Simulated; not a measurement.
# CdCO3: a trial structure relaxed

Where does CdCO3 go from the start given, structure reported for this formula (R-3c, No. 167)?

Method: DFT PBE, scalar-relativistic, plane waves, PAW.

### Step 1. The starting structure

Symmetry: R-3c, No. 167, trigonal system. The conventional cell has a = 4.920 Å, b = 4.920 Å, c = 16.298 Å, α = 90.00°, β = 90.00°, γ = 120.00°. Cd (site symmetry -3) is surrounded by 6 O at 2.29 Å. C (site symmetry 32) is surrounded by 3 O at 1.29 Å. O (site symmetry 2) has 1 C at 1.29 Å in its first shell of neighbours.

As a file:

```
CELL_PARAMETERS angstrom
2.46020 1.42040 5.43267
-2.46020 1.42040 5.43267
0.00000 -2.84079 5.43267
ATOMIC_POSITIONS crystal
Cd 0.00000 0.00000 0.00000
Cd 0.50000 0.50000 0.50000
C 0.25000 0.25000 0.25000
C 0.75000 0.75000 0.75000
O 0.51140 0.98860 0.25000
O 0.25000 0.51140 0.98860
O 0.98860 0.25000 0.51140
O 0.48860 0.01140 0.75000
O 0.75000 0.48860 0.01140
O 0.01140 0.75000 0.48860
```

### Step 2. Probe: one point at the start

File input.yaml:

```yaml
crystal:
  lattice:
    - [2.4601996976, 1.4203969577, 5.43267]
    - [-2.4601996976, 1.4203969577, 5.43267]
    - [0.0, -2.8407939153, 5.43267]
  atoms:
    - { symbol: Cd, position: [0.0, 0.0, 0.0] }
    - { symbol: Cd, position: [0.5, 0.5, 0.5] }
    - { symbol: C, position: [0.25, 0.25, 0.25] }
    - { symbol: C, position: [0.75, 0.75, 0.75] }
    - { symbol: O, position: [0.5114, 0.9886, 0.25] }
    - { symbol: O, position: [0.25, 0.5114, 0.9886] }
    - { symbol: O, position: [0.9886, 0.25, 0.5114] }
    - { symbol: O, position: [0.4886, 0.0114, 0.75] }
    - { symbol: O, position: [0.75, 0.4886, 0.0114] }
    - { symbol: O, position: [0.0114, 0.75, 0.4886] }
basis:
  ecutwfc: 420
kpoints:
  mp_grid: { grid: [6, 6, 6] }
hamiltonian:
  xc: pbe
scf:
  occupations: { method: gaussian, width: 0.1 }
  lower_state_search: "off"
output:
  forces: true
  stress: true
  eigenvalues: true
```

Command:

```console
> dft run input.yaml --threads 1 --pin off --max-ram 2560MiB --backend cpu --events-out ev --progress --plain --runs-dir out
```

The program printed, cut to the lines that bear on the results:

```text
Warning: RAYON_NUM_THREADS=1 ignored (pool sized by the plan → 1); use --threads N
[...]
Pseudopotentials: kind: paw
Pseudopotential: Cd, paw, valence charge 20, recommended cutoff 420 eV (normal), Cd.paw
Pseudopotential: C, paw, valence charge 4, recommended cutoff 420 eV (normal), C.paw
Pseudopotential: O, paw, valence charge 6, recommended cutoff 420 eV (normal), O.paw
Functional definition: PBE
[...]
Crystal: 10 atoms, lattice volume = 113.905 Å³
Basis set: ecut = 420 eV, 2221 PW (Γ), exchange–correlation on 90×90×90 points (8 copies of the dense FFT grid, shifted against one another)
Bands: 52, of which v1, the nominal top of the filled ones, is band 42 counted from 1 (41 counted from 0)
Symmetry: 12 space group operations
[...]
E sigma→0 (E₀):  -20414.009173 eV
Fermi energy:    8.850798 eV
[...]
--- Forces (eV/Å), atoms counted from 1 ---
  atom   1  Cd    -0.00000000     0.00000000     0.00000000
  atom   2  Cd     0.00000000     0.00000000     0.00000000
  atom   3  C     -0.00000000    -0.00000000     0.00000000
  atom   4  C      0.00000000     0.00000000     0.00000000
  atom   5  O      0.29802374     0.00000000     0.00000000
  atom   6  O     -0.14901187     0.25809613    -0.00000000
  atom   7  O     -0.14901187    -0.25809613     0.00000000
  atom   8  O     -0.29802374     0.00000000     0.00000000
[...]
--- Stress (GPa, compression-positive) ---
        7.308305       0.000000      -0.000000
        0.000000       7.308305      -0.000000
       -0.000000      -0.000000       4.370635
  P = ⅓ Tr σ = 6.3291 GPa (63.291 kbar)
--- Band table (eV; the first three rows and the last of 32) ---
[...]
```

Run time: 8.1 s. Hardware: 1 thread of Intel Xeon at 2.70GHz, shared host; peak memory 0.49 GiB.

From the probe: pressure 6.3 GPa, largest force 0.30 eV/Å, gap on this mesh 2.95 eV. 

(Part 1 of 4 ends here.)
